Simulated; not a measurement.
# Diffusion barrier of Cr in Ga, part 3 of 4

How high is the barrier in Ga when Cr trades places with a neighbouring Ga vacancy? Supercell of 16 sites; relaxed ends, then a climbing-image band.

DFT PBE, scalar-relativistic, plane waves, PAW.

## Step 6: Changed: ecutrho_ratio 9, pseudopotentials.kind nc, n_extra_bands 8, ecutwfc left out

Input file input.yaml:

```yaml
crystal:
  lattice:
    - [4.5730242332, 0.0, -4.5892519258]
    - [4.5730242332, 0.0, 4.5892519258]
    - [0.0, -7.7407202003, 0.0]
  atoms:
    - { symbol: Cr, position: [-0.0510160748, 0.5510160748, -0.1436814574], spin: 4.08 }
    - { symbol: Ga, position: [0.2715718538, 0.7183646911, 0.6602501532] }
    - { symbol: Ga, position: [0.5013356644, 0.9986643356, 0.1715743537] }
    - { symbol: Ga, position: [0.7816353089, 0.2284281462, 0.6602501532] }
    - { symbol: Ga, position: [0.7778887228, 0.7221112772, 0.3359607857] }
    - { symbol: Ga, position: [0.0261358781, 0.9661918908, 0.8363477082] }
    - { symbol: Ga, position: [0.2305046589, 0.2694953411, 0.3401195519] }
    - { symbol: Ga, position: [0.5338081092, 0.4738641219, 0.8363477082] }
    - { symbol: Ga, position: [0.2290132932, 0.716267007, 0.3345612011] }
    - { symbol: Ga, position: [0.4562034372, 0.0437965628, 0.8440735476] }
    - { symbol: Ga, position: [0.783732993, 0.2709867068, 0.3345612011] }
    - { symbol: Ga, position: [0.2003496014, 0.2996503986, 0.6662139386] }
    - { symbol: Ga, position: [0.5056211185, 0.4924696007, 0.1572575287] }
    - { symbol: Ga, position: [0.7044250642, 0.7955749358, 0.6526137894] }
    - { symbol: Ga, position: [1.0075303993, -0.0056211185, 0.1572575287] }
basis:
  xc_grid: 2
  ecutrho_ratio: 9
kpoints:
  mp_grid: { grid: [4, 4, 3], shift: [0.5, 0.5, 0.0] }
hamiltonian:
  xc: pbe
  pseudopotentials: { kind: nc }
scf:
  occupations: { method: gaussian, width: 0.1 }
  n_extra_bands: 8
output:
  forces: true
  eigenvalues: true
magnetization:
  spin_polarized: true
```

On the command line:

```bash
$ dft run input.yaml --threads 4 --pin off --max-ram 8192MiB --backend cpu --events-out ev --progress --plain --runs-dir out
```

The program printed:

```text
Warning: the band count 106 (scf.n_extra_bands) hosts the net moment |M| = 4.0800 μB (N_el = 196) but caps the reachable moment at 2·n_bands − N_el = 16.0000 μB, below the 121 bands that the automatic rule leaves for it — a moment growing past the seed, or the majority channel's smearing tail, pins there with fewer empty majority states than that count leaves; raise or omit scf.n_extra_bands unless the cap is intended
Warning: RAYON_NUM_THREADS=4 ignored (pool sized by the plan → 4); use --threads N
scf.n_extra_bands = 8 over 98 filled bands (N_el = 196.0): the run solves 106 bands
Engine: dft, x86_64-unknown-linux-gnu
Pseudopotentials: kind: nc
Pseudopotential: Cr, nc, valence charge 14, recommended cutoff 1278.935154 eV (normal), Cr.nc.paw
Pseudopotential: Ga, nc, valence charge 13, recommended cutoff 1088.45545 eV (normal), Ga.nc.paw
Functional definition: PBE
  parameter kappa = 0.804
  parameter beta = 0.06672455060314922
  exchange = pbe_x(kappa = kappa, mu = beta*pi^2/3)
  correlation = pbe_c(beta = beta)
Crystal: 15 atoms, lattice volume = 324.905 Å³
Basis set: ecut = 1278.935154 eV, 33661 PW (Γ), exchange–correlation on 240×240×288 points (8 copies of the dense FFT grid, shifted against one another)
Bands: 106, of which v1, the nominal top of the filled ones, is band 98 counted from 1 (97 counted from 0)
Symmetry: 2 space group operations
Space group: Cm (ITA 8), of the structure as read, at distance tolerance 6.9e-5 Å
Magnetic group: BNS 8.32 (UNI 39), of the structure as read, at distance tolerance 6.9e-5 Å
k-points: 16 of 48 (time reversal used)
Non-local potential: Cr, projectors of the file, l = 0: 2, l = 1: 2, l = 2: 2
Non-local potential: Ga, projectors of the file, l = 0: 2, l = 1: 2, l = 2: 2
Initial density: superposition of atomic densities (chi_scale 0.1, normalization cell)
Starting moments: Σ|m| = 4.08 μB on 1 of 15 sites
Initial wavefunctions: pseudopotential atomic-orbital guess
Functional: x = pbe(κ = 0.804, μ = 0.2195149727645171), c = pbe(β = 0.06672455060314922)
SCF iter   1: F=—  HF=-31720.087569 eV  |F-HF|=—  |Δ(HF+E_count)|=         —  Δρ=8.03e-2 (↑8.03e-2 ↓2.33e-2)  dr2=3.44e1  dr2_m=5.87e0  M=2.514 μB ∫|m|=2.721 μB  β_m=0.30  ethr=3.10e-3  ⟨swp⟩=5.6  Hψ=12360  notcnv=0
preconditioner: auto → Kerker (q_TF=auto, 2.508 Å⁻¹)  [metal: Δε(μ)=0.004 eV  Ē_g=13.166 eV  σ=0.100 eV  W_gap=0.02  n_scr=82 (ndim 8)  ℏωp=28.2 eV  f_vac=0.002  D(μ)=7.61/eV (n_scr^D=40)]
spin=Collinear: Kerker preconditioning applied to the charge; magnetization (m = ρ↑ − ρ↓) channel mixes plain (no charge-response kernel on spin).
SCF iter   2: F=—  HF=-31719.092318 eV  |F-HF|=—  |Δ(HF+E_count)|=   9.95e-1  Δρ=3.02e-2 (↑3.02e-2 ↓2.52e-2)  dr2=9.47e0  dr2_m=4.70e-1  M=4.050 μB ∫|m|=4.323 μB  β_m=1.00  ethr=3.10e-3  ⟨swp⟩=3.6  Hψ=7880  notcnv=0  defer=41
spin-set hold released at iteration 2 (site moments show no strong build): the magnetisation degrees of freedom join the quasi-Newton model from the next iteration; the mixer history was kept
SCF iter   3: F=—  HF=-31718.470546 eV  |F-HF|=—  |Δ(HF+E_count)|=   6.22e-1  Δρ=1.08e-2 (↑1.08e-2 ↓9.35e-3)  dr2=1.41e0  dr2_m=3.18e-2  M=4.130 μB ∫|m|=4.519 μB  β_m=0.30  ethr=3.10e-3  ⟨swp⟩=2.8  Hψ=7958  notcnv=0  defer=57
SCF iter   4: F=—  HF=-31718.348269 eV  |F-HF|=—  |Δ(HF+E_count)|=   1.22e-1  Δρ=6.93e-3 (↑6.93e-3 ↓6.56e-3)  dr2=6.92e-1  dr2_m=3.05e-2  M=4.113 μB ∫|m|=4.557 μB  β_m=0.62  ethr=7.20e-4  ⟨swp⟩=2.3  Hψ=5213  notcnv=0  defer=64
SCF iter   5: F=—  HF=-31718.276927 eV  |F-HF|=—  |Δ(HF+E_count)|=   7.13e-2  Δρ=4.14e-3 (↑2.84e-3 ↓4.14e-3)  dr2=2.42e-1  dr2_m=5.63e-3  M=4.123 μB ∫|m|=4.580 μB  β_m=0.62  ethr=3.53e-4  ⟨swp⟩=2.1  Hψ=6699  notcnv=0  defer=69
SCF iter   6: F=—  HF=-31718.259316 eV  |F-HF|=—  |Δ(HF+E_count)|=   1.76e-2  Δρ=2.42e-3 (↑2.42e-3 ↓2.34e-3)  dr2=1.99e-2  dr2_m=1.53e-2  M=4.177 μB ∫|m|=4.658 μB  β_m=0.81  ethr=1.23e-4  ⟨swp⟩=2.0  Hψ=5316  notcnv=0  defer=67
SCF iter   7: F=—  HF=-31718.266790 eV  |F-HF|=—  |Δ(HF+E_count)|=   7.47e-3  Δρ=8.23e-4 (↑8.23e-4 ↓4.33e-4)  dr2=7.17e-3  dr2_m=2.04e-4  M=4.204 μB ∫|m|=4.713 μB  β_m=0.86  ethr=1.02e-5  ⟨swp⟩=2.2  Hψ=7165  notcnv=0  defer=70
SCF iter   8: F=—  HF=-31718.266609 eV  |F-HF|=—  |Δ(HF+E_count)|=   1.81e-4  Δρ=4.60e-4 (↑2.53e-4 ↓4.60e-4)  dr2=9.44e-4  dr2_m=2.98e-4  M=4.206 μB ∫|m|=4.716 μB  β_m=0.93  ethr=3.66e-6  ⟨swp⟩=2.0  Hψ=5245  notcnv=0  defer=70
SCF iter   9: F=—  HF=-31718.266938 eV  |F-HF|=—  |Δ(HF+E_count)|=   3.29e-4  Δρ=4.35e-4 (↑4.35e-4 ↓1.75e-4)  dr2=4.65e-4  dr2_m=2.61e-4  M=4.204 μB ∫|m|=4.712 μB  β_m=0.97  ethr=4.82e-7  ⟨swp⟩=2.0  Hψ=6479  notcnv=0  defer=70
SCF iter  10: F=—  HF=-31718.266976 eV  |F-HF|=—  |Δ(HF+E_count)|=   3.87e-5  Δρ=1.04e-4 (↑1.04e-4 ↓4.99e-5)  dr2=4.28e-5  dr2_m=1.43e-5  M=4.204 μB ∫|m|=4.711 μB  β_m=0.98  ethr=2.37e-7  ⟨swp⟩=2.2  Hψ=6415  notcnv=0  defer=70
SCF iter  11: F=—  HF=-31718.266672 eV  |F-HF|=—  |Δ(HF+E_count)|=   3.04e-4  Δρ=1.51e-5 (↑1.51e-5 ↓1.25e-5)  dr2=2.97e-6  dr2_m=1.60e-7  M=4.204 μB ∫|m|=4.710 μB  β_m=0.99  ethr=2.18e-8  ⟨swp⟩=2.0  Hψ=6521  notcnv=0  defer=70
SCF iter  12: F=—  HF=-31718.266673 eV  |F-HF|=—  |Δ(HF+E_count)|=   3.36e-7  Δρ=5.73e-6 (↑5.73e-6 ↓4.31e-6)  dr2=5.26e-7  dr2_m=1.91e-8  M=4.204 μB ∫|m|=4.710 μB  β_m=1.00  ethr=1.51e-9  ⟨swp⟩=2.0  Hψ=6467  notcnv=0  defer=70
SCF iter  13: F=-31718.266673 eV  HF=-31718.266673 eV  |F-HF|=6.22e-9  |Δ(HF+E_count)|=   9.87e-8  Δρ=2.58e-6 (↑2.58e-6 ↓1.38e-6)  dr2=5.04e-8  dr2_m=5.20e-9  M=4.204 μB ∫|m|=4.710 μB  ethr=5.10e-11  ⟨swp⟩=8.1  Hψ=19361  notcnv=0
SCF 1 converged in 13 iterations: F = -31718.266673 eV  dr2 = 5.04e-8
SCF converged after 13 iterations
Magnetization: 4.2040 μB (100.1020 up, 95.8980 down)
Absolute magnetization: 4.7100 μB (∫|ρ↑−ρ↓|)
Spin contamination: 0.4368 ħ² per cell (⟨S²⟩ above its minimum at these occupations)
Per-site moments (μB) at R_I (Å): [(3.71157291329913, 1.1288068587149815), (-0.001435074406717807, 1.0461541184412535), (0.0026927632915376876, 1.059594555804081), (-0.001435074406717988, 1.0461541184412535), (0.0035353672566093308, 1.0486479223931413), (-0.003999164780088737, 1.0286606639381122), (-0.0011745463468988565, 1.0474754377261428), (-0.003999164780086169, 1.0286606639381122), (0.0023715062784921363, 1.0461541184412535), (0.010376796633186282, 1.059594555804081), (0.0023715062784918813, 1.0461541184412535), (-0.015440513145357396, 1.0474754377261428), (0.0024609634788930993, 1.0286606639381122), (-0.01425133153996294, 1.0486479223931413), (0.002460963478893113, 1.0286606639381122)]
Free energy (F): -31718.266673 eV
Harris-Foulkes:  -31718.266673 eV  (|F-HF|=6.22e-9)
Internal energy: -31718.248223 eV  (E = F + TS)
E sigma→0 (E₀):  -31718.257448 eV
Entropy (-TS):   -0.018450 eV (-1.230 meV/atom)
Fermi energy:    8.801089 eV
--- Per-component energies (eV) ---
  E_band       = -924.327390
  E_kinetic    = 24931.699645
  E_local      = -27909.748233  (includes V_loc(G=0)·N_el)
  E_nonlocal   = -11680.361334
  E_hartree    = 9629.764320
  E_xc         = -8519.133023
  E_vxc        = -5525.447882  (∫ρ·V_xc dr)
  E_ewald      = -18170.469597
  E_smearing   = -0.018450  (= −TS)
  E_closure    = -0.000000  (closes the sum)
  Σ components = -31718.266673   (vs F -31718.266673, Δ=0.00e0)
--- Forces (eV/Å), atoms counted from 1 ---
  atom   1  Cr     0.00000000    -0.00660193    -0.00768167
  atom   2  Ga    -0.00244235     0.00263071     0.00203508
  atom   3  Ga     0.00000000     0.00238281     0.00330604
  atom   4  Ga     0.00244235     0.00263071     0.00203508
  atom   5  Ga     0.00000000    -0.00611730    -0.00226547
  atom   6  Ga     0.00625441     0.00347710     0.00069984
  atom   7  Ga     0.00000000    -0.00187087    -0.00119487
  atom   8  Ga    -0.00625441     0.00347710     0.00069984
  atom   9  Ga     0.00620172    -0.00276353     0.00229988
  atom  10  Ga     0.00000000    -0.00212124     0.00345893
  atom  11  Ga    -0.00620172    -0.00276353     0.00229988
  atom  12  Ga     0.00000000     0.00073986     0.00183615
  atom  13  Ga    -0.00333183     0.00248577    -0.00110089
  atom  14  Ga     0.00000000     0.00195634    -0.00535376
  atom  15  Ga     0.00333183     0.00248577    -0.00110089
  max |Σ_I F_I| component: 2.78e-5 eV/Å
--- Band table (eV; the first three rows and the last of 32) ---
  k-point 0 ↑: bands = ["-63.6098", "-35.0631", "-35.0565", "-35.0525", "-6.2333", "-6.2154", "-6.1961", "-6.1773", "-6.1686", "-6.1591", "-6.1535", "-6.1470", "-6.1414", "-6.1265", "-6.1210", "-6.1154", "-6.1075", "-6.0901", "-6.0873", "-6.0821", "-6.0783", "-6.0718", "-6.0662", "-6.0582", "-6.0535", "-6.0522", "-6.0413", "-6.0382", "-6.0266", "-6.0248", "-6.0175", "-6.0118", "-5.9973", "-5.9913", "-5.9845", "-5.9793", "-5.9651", "-5.9577", "-5.9497", "-5.9410", "-5.9323", "-5.9255", "-5.9143", "-5.9090", "-5.9050", "-5.8971", "-5.8928", "-5.8819", "-5.8768", "-5.8693", "-5.8558", "-5.8485", "-5.8410", "-5.8333", "-5.8260", "-5.8187", "-5.8090", "-5.7980", "-5.7938", "-5.7902", "-5.7863", "-5.7732", "-5.7706", "-5.7650", "-5.7458", "-5.7402", "-5.7342", "-5.7326", "-5.7234", "-5.7178", "-5.7112", "-5.7061", "-5.6910", "-5.6865", "-1.3595", "0.3078", "1.0074", "1.3514", "2.2428", "2.5335", "2.7629", "3.1890", "3.3451", "4.1829", "4.5402", "5.0316", "5.6609", "5.6993", "5.8111", "6.4036", "6.6261", "6.8088", "7.0376", "7.1969", "7.4028", "7.6357", "7.7369", "7.8842", "8.2393", "8.3776", "8.5634", "9.1169", "9.7675", "9.8576", "10.6400", "10.9284"]
[... 3 lines left out ...]
```

It took 2.3 min on 4 threads of Intel Xeon Platinum 8488C (Sapphire Rapids), shared host; peak memory 7 GiB.

```tsv
run	ending	energy change	gap (eV)	abs. moment (μB)	force (eV/Å)	cycles	time
step 4	converged	-	0.00	4.71	0.01	-	4.4 min
variant	converged	not comparable	0.00	4.71	0.01	13	2.3 min
```

Total energies don't compare across a change of potentials; pressure, gap, moments and forces, where computed, barely move.

## Step 7: Nudged elastic band, a jump of 2.41 Å

The two ends are the relaxed cells above.

Input file input.yaml:

```yaml
crystal:
  lattice:
    - [4.5730242332, 0.0, -4.5892519258]
    - [4.5730242332, 0.0, 4.5892519258]
    - [0.0, -7.7407202003, 0.0]
  atoms:
    - { symbol: Cr, position: [0.0510164597, 0.4489835403, 0.1436831857], spin: 4.08 }
    - { symbol: Ga, position: [0.2162671121, 0.7290130738, 0.665438457] }
    - { symbol: Ga, position: [0.5437973267, 0.9562026733, 0.1559262564] }
    - { symbol: Ga, position: [0.7709869262, 0.2837328879, 0.665438457] }
    - { symbol: Ga, position: [0.7996505572, 0.7003494428, 0.3337857732] }
    - { symbol: Ga, position: [-0.0075301893, 1.0056207199, 0.8427424909] }
    - { symbol: Ga, position: [0.2955764022, 0.2044235978, 0.3473865987] }
    - { symbol: Ga, position: [0.4943792801, 0.5075301893, 0.8427424909] }
    - { symbol: Ga, position: [0.2183641284, 0.7715726331, 0.3397496141] }
    - { symbol: Ga, position: [0.4986639334, 0.0013360666, 0.8284257489] }
    - { symbol: Ga, position: [0.7284273669, 0.2816358716, 0.3397496141] }
    - { symbol: Ga, position: [0.2221111419, 0.2778888581, 0.6640391138] }
    - { symbol: Ga, position: [0.4661908684, 0.5261359889, 0.1636523342] }
    - { symbol: Ga, position: [0.7694946468, 0.7305053532, 0.6598798392] }
    - { symbol: Ga, position: [0.9738640111, 0.0338091316, 0.1636523342] }
basis:
  ecutwfc: 420
  xc_grid: 2
kpoints:
  mp_grid: { grid: [4, 4, 3], shift: [0.5, 0.5, 0.0] }
hamiltonian:
  xc: pbe
scf:
  occupations: { method: gaussian, width: 0.1 }
output:
  forces: true
magnetization:
  spin_polarized: true
neb:
  images: 3
  f_tol: 0.05
  max_iterations: 70
  order_check: false
  final_atoms:
    - { symbol: Cr, position: [-0.0510160748, 0.5510160748, -0.1436814574] }
    - { symbol: Ga, position: [0.2715718538, 0.7183646911, 0.6602501532] }
    - { symbol: Ga, position: [0.5013356644, 0.9986643356, 0.1715743537] }
    - { symbol: Ga, position: [0.7816353089, 0.2284281462, 0.6602501532] }
    - { symbol: Ga, position: [0.7778887228, 0.7221112772, 0.3359607857] }
    - { symbol: Ga, position: [0.0261358781, 0.9661918908, 0.8363477082] }
    - { symbol: Ga, position: [0.2305046589, 0.2694953411, 0.3401195519] }
    - { symbol: Ga, position: [0.5338081092, 0.4738641219, 0.8363477082] }
    - { symbol: Ga, position: [0.2290132932, 0.716267007, 0.3345612011] }
    - { symbol: Ga, position: [0.4562034372, 0.0437965628, 0.8440735476] }
    - { symbol: Ga, position: [0.783732993, 0.2709867068, 0.3345612011] }
    - { symbol: Ga, position: [0.2003496014, 0.2996503986, 0.6662139386] }
    - { symbol: Ga, position: [0.5056211185, 0.4924696007, 0.1572575287] }
    - { symbol: Ga, position: [0.7044250642, 0.7955749358, 0.6526137894] }
    - { symbol: Ga, position: [1.0075303993, -0.0056211185, 0.1572575287] }
```

On the command line:

```bash
$ dft run input.yaml --threads 4 --pin off --max-ram 8192MiB --backend cpu --events-out ev --progress --plain --runs-dir out
```

The program printed (excerpt; [...] marks lines left out):

```text
Warning: neb: disabling space-group detection — the band's intermediate images generally break the endpoint symmetry, so no spatial operation reduces the k-mesh or symmetrises the density, except that a semilocal band can use its path's symmetry ahead of convergence; time reversal is [...]
Warning: RAYON_NUM_THREADS=4 ignored (pool sized by the plan → 4); use --threads N
[...]
[... 3 set-up lines as earlier in the session ...]
[...]
NEB end point (image 4): max|allowed force component| = 8.359e-3 eV/Å (the criterion of neb.relax_end_points is 1.000e-2)
NEB image 1
[...]
spin=Collinear: Kerker preconditioning applied to the charge; magnetization (m = ρ↑ − ρ↓) channel mixes plain (no charge-response kernel on spin).
[...]
spin-set hold released at iteration 7 (site moments contracting): the magnetisation degrees of freedom join the quasi-Newton model from the next iteration; the mixer history was flushed
SCF iter   8: F=—  HF=-56337.885910 eV  |F-HF|=—  |Δ(HF+E_count)|=   1.75e-2  Δρ=4.42e-4 (↑4.42e-4 ↓3.90e-4)  dr2=1.15e-3  dr2_m=3.35e-4  M=4.396 μB ∫|m|=4.917 μB  β_m=0.47  ethr=9.81e-6  ⟨swp⟩=1.8  Hψ=7906  notcnv=0  defer=731
```

## Step 8: More of the same log: climbing-image band for the jump of Cr by 2.41 Å

Output, continued (excerpt; [...] marks lines left out):

```text
SCF iter   9: F=—  HF=-56337.900346 eV  |F-HF|=—  |Δ(HF+E_count)|=   1.44e-2  Δρ=7.41e-4 (↑7.41e-4 ↓2.12e-4)  dr2=3.02e-3  dr2_m=3.69e-4  M=4.398 μB ∫|m|=4.919 μB  β_m=0.60  ethr=5.84e-7  ⟨swp⟩=2.0  Hψ=10257  notcnv=0  defer=731
[...]
NEB image 2
[...]
spin=Collinear: Kerker preconditioning applied to the charge; magnetization (m = ρ↑ − ρ↓) channel mixes plain (no charge-response kernel on spin).
[...]
  M_abs (μB):   4.7099   4.7881   4.9065   4.7880   4.7099
NEB image 0, for a test of the images' electronic states
[...]
spin=Collinear: Kerker preconditioning applied to the charge; magnetization (m = ρ↑ − ρ↓) channel mixes plain (no charge-response kernel on spin).
[...]
SCF iter  12: F=-56338.122467 eV  HF=-56338.122467 eV  |F-HF|=9.72e-9  |Δ(HF+E_count)|=   5.87e-8  Δρ=1.91e-6 (↑1.91e-6 ↓1.10e-6)  dr2=5.05e-8  dr2_m=1.63e-9  M=4.207 μB ∫|m|=4.708 μB  ethr=5.10e-11  ⟨swp⟩=2.0  Hψ=20819  notcnv=0
[...]
```

[end of part 3 of 4]
